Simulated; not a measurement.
**CH₅B₂Cl: single points with varied inputs**

How do the results and run time of CH₅B₂Cl respond when the settings are drawn wide?

The runs use an electronic-structure code, Gaussian basis; the settings change from run to run.

**1. The molecule**

An earlier PBE0-D4 in a triple-zeta def2 set relaxation fixed the geometry.

SMILES `BCBCl`, 9 atoms, charge 0, spin multiplicity 1.

Atoms are counted from 1 here; the program's logs count them from 0.

Bond lengths: B1–C2 1.554 Å, B1–H5 1.197 Å, B1–H6 1.196 Å, C2–B3 1.549 Å, C2–H7 1.104 Å, C2–H8 1.089 Å, B3–Cl4 1.749 Å, B3–H9 1.193 Å. Angles: C2–B1–H5 119.8°, C2–B1–H6 121.2°, H5–B1–H6 119.0°, B1–C2–B3 108.2°, B1–C2–H7 104.1°, B1–C2–H8 114.7°, B3–C2–H7 103.3°, B3–C2–H8 114.0°, H7–C2–H8 111.6°, C2–B3–Cl4 121.1°, C2–B3–H9 122.5°, Cl4–B3–H9 116.3°.

**2. B3LYP/def2-mTZVPP**

This run has coordinates scaled by 1.12, D3(BJ) dispersion.

The input, in.yaml:

```yaml
crystal:
  periodic: [false, false, false]
  atoms:
    - {symbol: B, position_ang: [-0.713054, 1.293428, 0.055357]}
    - {symbol: C, position_ang: [0.119885, -0.090677, 0.703363]}
    - {symbol: B, position_ang: [0.645308, -1.076635, -0.624234]}
    - {symbol: Cl, position_ang: [-0.143402, -2.840302, -0.951057]}
    - {symbol: H, position_ang: [-0.067795, 2.137523, -0.762287]}
    - {symbol: H, position_ang: [-2.000065, 1.526486, 0.343699]}
    - {symbol: H, position_ang: [1.175865, 0.374395, 1.146243]}
    - {symbol: H, position_ang: [-0.495881, -0.700938, 1.561197]}
    - {symbol: H, position_ang: [1.578259, -0.675135, -1.491656]}
basis:
  gaussian: {orbitals: def2-mTZVPP}
hamiltonian: {xc: {name: B3LYP}, dispersion: d3bj}
output: {forces: true}
```

On the command line:

```console
dft run in.yaml --threads 2 --pin off --events-out ev --progress --plain --max-ram 4352MiB
```

Standard output, shortened:

```text
Functional definition: B3LYP
  name "B3LYP"
  cite "Stephens, Devlin, Chabalowski & Frisch, J. Phys. Chem. 98, 11623 (1994) doi:10.1021/j100096a001"
  cite "Becke, Phys. Rev. A 38, 3098 (1988) doi:10.1103/PhysRevA.38.3098"
  cite "Lee, Yang & Parr, Phys. Rev. B 37, 785 (1988) doi:10.1103/PhysRevB.37.785"
  cite "Vosko, Wilk & Nusair, Can. J. Phys. 58, 1200 (1980) doi:10.1139/p80-159"
[...]
1008 factors; integrals over basis functions are off by at most 1.0e-3 eV
[...]
mean field -14993.98755042 eV, -551.0188791881 hartree, gradient 2.8e-5 eV, S^2 0.000000; 0 other end points of the search recorded, 0 dependent functions left out
[...]
reference -14993.98784116 eV, -551.0188898727 hartree; 19, 19 occupied and 90, 90 virtual orbitals, 1008 factors
Total energy: -14994.26299126 eV, -551.0290014523 hartree
Atom 0 at    -0.713054     1.293428     0.055357 Å, force     0.098265    -0.345169     0.095943 eV/Å
Atom 1 at     0.119885    -0.090677     0.703363 Å, force     0.511016     0.079087    -0.427937 eV/Å
Atom 2 at     0.645308    -1.076635    -0.624234 Å, force    -0.193961     0.232159     0.329444 eV/Å
Atom 3 at    -0.143402    -2.840302    -0.951057 Å, force     1.124671     2.592437     0.515914 eV/Å
Atom 4 at    -0.067795     2.137523    -0.762287 Å, force    -1.140261    -1.606763     1.524188 eV/Å
Atom 5 at    -2.000065     1.526486     0.343699 Å, force     2.400402    -0.467128    -0.488522 eV/Å
Atom 6 at     1.175865     0.374395     1.146243 Å, force    -2.539781    -1.178058    -0.976254 eV/Å
Atom 7 at    -0.495881    -0.700938     1.561197 Å, force     1.599557     1.581576    -2.232345 eV/Å
Atom 8 at     1.578259    -0.675135    -1.491656 Å, force    -1.859908    -0.888142     1.659569 eV/Å
Dipole moment:     0.131008     0.306882     0.184458 e Å
```

Wall time 2.2 s (2 threads of Arm Neoverse V1, shared host).

Largest force 3.169 eV/Å, dipole 1.83 D.

**3. rPW86-PBE/pcseg-2**

Set apart from the defaults: coordinates scaled by 1.25.

The input, in.yaml:

```yaml
crystal:
  periodic: [false, false, false]
  atoms:
    - {symbol: B, position_ang: [-0.795820, 1.443558, 0.061782]}
    - {symbol: C, position_ang: [0.133800, -0.101202, 0.785003]}
    - {symbol: B, position_ang: [0.720210, -1.201601, -0.696690]}
    - {symbol: Cl, position_ang: [-0.160047, -3.169980, -1.061447]}
    - {symbol: H, position_ang: [-0.075664, 2.385628, -0.850767]}
    - {symbol: H, position_ang: [-2.232215, 1.703667, 0.383593]}
    - {symbol: H, position_ang: [1.312350, 0.417852, 1.279289]}
    - {symbol: H, position_ang: [-0.553438, -0.782297, 1.742407]}
    - {symbol: H, position_ang: [1.761450, -0.753499, -1.664795]}
basis:
  gaussian: {orbitals: pcseg-2}
hamiltonian: {xc: {name: rPW86-PBE}}
output: {forces: true}
```

Launched as before.

Standard output, shortened:

```text
Functional definition: rPW86-PBE
  name "rPW86-PBE"
  cite "Murray, Lee & Langreth, J. Chem. Theory Comput. 5, 2754 (2009) doi:10.1021/ct900365q"
  cite "Perdew, Burke & Ernzerhof, Phys. Rev. Lett. 77, 3865 (1996) doi:10.1103/PhysRevLett.77.3865"
  parent pbe
[...]
1046 factors; their error is unknown
[...]
mean field -15005.77871990 eV, -551.4521966740 hartree, gradient 2.1e-5 eV, S^2 0.000000; 0 other end points of the search recorded, 0 dependent functions left out
[...]
reference -15005.77886888 eV, -551.4522021493 hartree; 19, 19 occupied and 175, 175 virtual orbitals, 1046 factors
Total energy: -15005.77886888 eV, -551.4522021493 hartree
Atom 0 at    -0.795820     1.443558     0.061782 Å, force    -0.009320    -0.160929    -0.051193 eV/Å
Atom 1 at     0.133800    -0.101202     0.785003 Å, force     0.665829     0.157004    -0.060104 eV/Å
Atom 2 at     0.720210    -1.201601    -0.696690 Å, force    -0.001417     0.456772     0.225829 eV/Å
Atom 3 at    -0.160047    -3.169980    -1.061447 Å, force     1.401950     3.199827     0.622285 eV/Å
Atom 4 at    -0.075664     2.385628    -0.850767 Å, force    -1.625081    -2.283405     2.175008 eV/Å
Atom 5 at    -2.232215     1.703667     0.383593 Å, force     3.417603    -0.676554    -0.695707 eV/Å
Atom 6 at     1.312350     0.417852     1.279289 Å, force    -3.503900    -1.634306    -1.413979 eV/Å
Atom 7 at    -0.553438    -0.782297     1.742407 Å, force     2.206019     2.163192    -3.076717 eV/Å
Atom 8 at     1.761450    -0.753499    -1.664795 Å, force    -2.551683    -1.221601     2.274579 eV/Å
Dipole moment:     0.146619     0.460082     0.201187 e Å
```

It took 6 s on 2 threads of Arm Neoverse V1, shared host.

Largest force 4.360 eV/Å, dipole 2.51 D.

**4. BCCD(T)/6-31G**

Options: high accuracy.

The input, in.yaml:

```yaml
crystal:
  periodic: [false, false, false]
  atoms:
    - {symbol: B, position_ang: [-0.636656, 1.154846, 0.049426]}
    - {symbol: C, position_ang: [0.107040, -0.080962, 0.628003]}
    - {symbol: B, position_ang: [0.576168, -0.961281, -0.557352]}
    - {symbol: Cl, position_ang: [-0.128037, -2.535984, -0.849158]}
    - {symbol: H, position_ang: [-0.060531, 1.908502, -0.680613]}
    - {symbol: H, position_ang: [-1.785772, 1.362934, 0.306874]}
    - {symbol: H, position_ang: [1.049880, 0.334281, 1.023431]}
    - {symbol: H, position_ang: [-0.442751, -0.625838, 1.393926]}
    - {symbol: H, position_ang: [1.409160, -0.602800, -1.331836]}
basis:
  gaussian: {orbitals: 6-31G}
hamiltonian: {xc: {name: HF}}
correlation: {method: bccd_t}
accuracy: high
```

The command is unchanged.

Standard output, shortened:

```text
Functional definition: HF
  name "HF"
  cite "Fock, Z. Phys. 61, 126 (1930) doi:10.1007/BF01340294"
  parent pbe
[...]
1287 factors; integrals over basis functions are off by at most 4.0e-9 eV
[...]
mean field -14955.22256923 eV, -549.5942924054 hartree, gradient 2.7e-8 eV, S^2 0.000000; 1 other end points of the search recorded, 0 dependent functions left out
8 core orbitals not correlated: weight in the atoms' cores, before any rotation towards them, 1.000 or more for the frozen orbitals, at most 0.000 for the correlated occupied ones
reference -14955.22256923 eV, -549.5942924054 hartree; 11, 11 occupied and 31, 31 virtual orbitals, 1287 factors
second order -6.33349213 eV of doubles, -0.00000000 eV of singles
cycle   1  -7.03909626 eV  change   -7.1e-1 eV  update   8.0e-2
[...]
cycle  22  -7.36062863 eV  change   4.7e-10 eV  update   1.1e-9
perturbative correction -0.21922893 eV, -0.0080565146 hartree
Total energy: -14962.80242679 eV, -549.8728470330 hartree
```

Wall time 2.3 s (2 threads of Arm Neoverse V1, shared host).

**5. wB97X-V/aug-cc-pVDZ**

This run has density fitting with cc-pVTZ-jkfit.

Changes to in.yaml since step 4:

```diff
@@ -13,5 +13,4 @@
 basis:
-  gaussian: {orbitals: 6-31G}
-hamiltonian: {xc: {name: HF}}
-correlation: {method: bccd_t}
-accuracy: high
+  gaussian: {orbitals: aug-cc-pVDZ, fitting: {mean_field: cc-pVTZ-jkfit}}
+hamiltonian: {xc: {name: wB97X-V}}
+output: {forces: true}
```

Same command.

Standard output, shortened:

```text
Functional definition: wB97X-V
  name "wB97X-V"
  cite "Mardirossian & Head-Gordon, Phys. Chem. Chem. Phys. 16, 9904 (2014) doi:10.1039/C3CP54374A"
  cite "Becke, J. Chem. Phys. 107, 8554 (1997) doi:10.1063/1.475007"
  cite "Vydrov & Van Voorhis, J. Chem. Phys. 133, 244103 (2010) doi:10.1063/1.3521275"
[...]
      + integral(e_c_pw_opposite_spin*poly(b97_u_opposite, cos0, cos1)) + vv10(b, c)
508 factors; integrals over basis functions are off by at most 2.2e-1 eV
508 factors; integrals over basis functions are off by at most 3.9e-3 eV
[...]
mean field -14992.19552718 eV, -550.9530235486 hartree, gradient 2.6e-5 eV, S^2 0.000000; 0 other end points of the search recorded, 0 dependent functions left out
[...]
reference -14992.19552396 eV, -550.9530234305 hartree; 19, 19 occupied and 122, 122 virtual orbitals, 508 factors
Total energy: -14992.19552396 eV, -550.9530234305 hartree
Atom 0 at    -0.636656     1.154846     0.049426 Å, force    -0.062333     0.039924     0.004401 eV/Å
Atom 1 at     0.107040    -0.080962     0.628003 Å, force     0.059135    -0.027490     0.021410 eV/Å
Atom 2 at     0.576168    -0.961281    -0.557352 Å, force     0.088453     0.178129     0.039381 eV/Å
Atom 3 at    -0.128037    -2.535984    -0.849158 Å, force    -0.179816    -0.404982    -0.074977 eV/Å
Atom 4 at    -0.060531     1.908502    -0.680613 Å, force     0.121726     0.154915    -0.149875 eV/Å
Atom 5 at    -1.785772     1.362934     0.306874 Å, force    -0.221114     0.045161     0.050588 eV/Å
Atom 6 at     1.049880     0.334281     1.023431 Å, force     0.166990     0.079509     0.089290 eV/Å
Atom 7 at    -0.442751    -0.625838     1.393926 Å, force    -0.134705    -0.129644     0.171478 eV/Å
Atom 8 at     1.409160    -0.602800    -1.331836 Å, force     0.161663     0.064478    -0.151697 eV/Å
Dipole moment:     0.119194     0.178892     0.185121 e Å
```

Run time: 9 s. Hardware: 2 threads of Arm Neoverse V1, shared host.

Largest force 0.449 eV/Å, dipole 1.36 D.

**6. LC-wPBE/aug-cc-pVTZ**

Set apart from the defaults: charge +1, multiplicity 2, atoms shaken by 0.03 Å.

The input, in.yaml:

```yaml
crystal:
  periodic: [false, false, false]
  atoms:
    - {symbol: B, position_ang: [-0.670076, 1.178533, 0.013868]}
    - {symbol: C, position_ang: [0.102076, -0.065065, 0.636519]}
    - {symbol: B, position_ang: [0.576170, -0.890234, -0.549057]}
    - {symbol: Cl, position_ang: [-0.117320, -2.496345, -0.884781]}
    - {symbol: H, position_ang: [-0.041568, 1.897851, -0.650964]}
    - {symbol: H, position_ang: [-1.817789, 1.350355, 0.362324]}
    - {symbol: H, position_ang: [1.084142, 0.335159, 0.997860]}
    - {symbol: H, position_ang: [-0.379290, -0.652042, 1.414837]}
    - {symbol: H, position_ang: [1.372256, -0.658033, -1.361025]}
basis:
  gaussian: {orbitals: aug-cc-pVTZ}
total_charge: 1
magnetization: {spin_polarized: true, initial_magnetization: 1}
hamiltonian: {xc: {name: LC-wPBE}}
output: {forces: true}
```

Launched as before.

Standard output, shortened:

```text
Functional definition: LC-wPBE
  name "LC-wPBE"
  cite "Vydrov & Scuseria, J. Chem. Phys. 125, 234109 (2006) doi:10.1063/1.2409292"
  cite "Heyd & Scuseria, J. Chem. Phys. 120, 7274 (2004) doi:10.1063/1.1668634"
  cite "Ernzerhof & Perdew, J. Chem. Phys. 109, 3313 (1998) doi:10.1063/1.476928"
  cite "Perdew, Burke & Ernzerhof, Phys. Rev. Lett. 77, 3865 (1996) doi:10.1103/PhysRevLett.77.3865"
  parent pbe
[...]
1331 factors; their error is unknown
730 factors; integrals over basis functions are off by at most 2.8e-5 eV
[...]
mean field -14979.06339319 eV, -550.4704265260 hartree, gradient 1.7e-5 eV, S^2 0.757325; 4 other end points of the search recorded, 0 dependent functions left out
[...]
reference -14979.06339320 eV, -550.4704265263 hartree; 19, 18 occupied and 284, 285 virtual orbitals, 1331 factors
Total energy: -14979.06339320 eV, -550.4704265263 hartree
Atom 0 at    -0.670076     1.178533     0.013868 Å, force    -0.616061    -0.068609     0.905158 eV/Å
Atom 1 at     0.102076    -0.065065     0.636519 Å, force     0.694286    -0.103387     0.552105 eV/Å
Atom 2 at     0.576170    -0.890234    -0.549057 Å, force    -1.169239    -1.620438     0.090232 eV/Å
Atom 3 at    -0.117320    -2.496345    -0.884781 Å, force     0.394541     0.912720     0.227792 eV/Å
Atom 4 at    -0.041568     1.897851    -0.650964 Å, force     0.112291     0.371087    -0.550477 eV/Å
Atom 5 at    -1.817789     1.350355     0.362324 Å, force     0.557267    -0.072382    -0.289541 eV/Å
Atom 6 at     1.084142     0.335159     0.997860 Å, force    -0.579924     0.032841    -0.142488 eV/Å
Atom 7 at    -0.379290    -0.652042     1.414837 Å, force    -0.196371     0.138818    -0.070486 eV/Å
Atom 8 at     1.372256    -0.658033    -1.361025 Å, force     0.803211     0.409350    -0.722296 eV/Å
Dipole moment:     0.207062    -0.072790    -0.001466 e Å
```

Run time: 39 s. Hardware: 2 threads of Arm Neoverse V1, shared host; peak memory 1.5 GiB.

Largest force 2.000 eV/Å, ⟨S²⟩ 0.757.

(Part 1 of 2 ends here.)
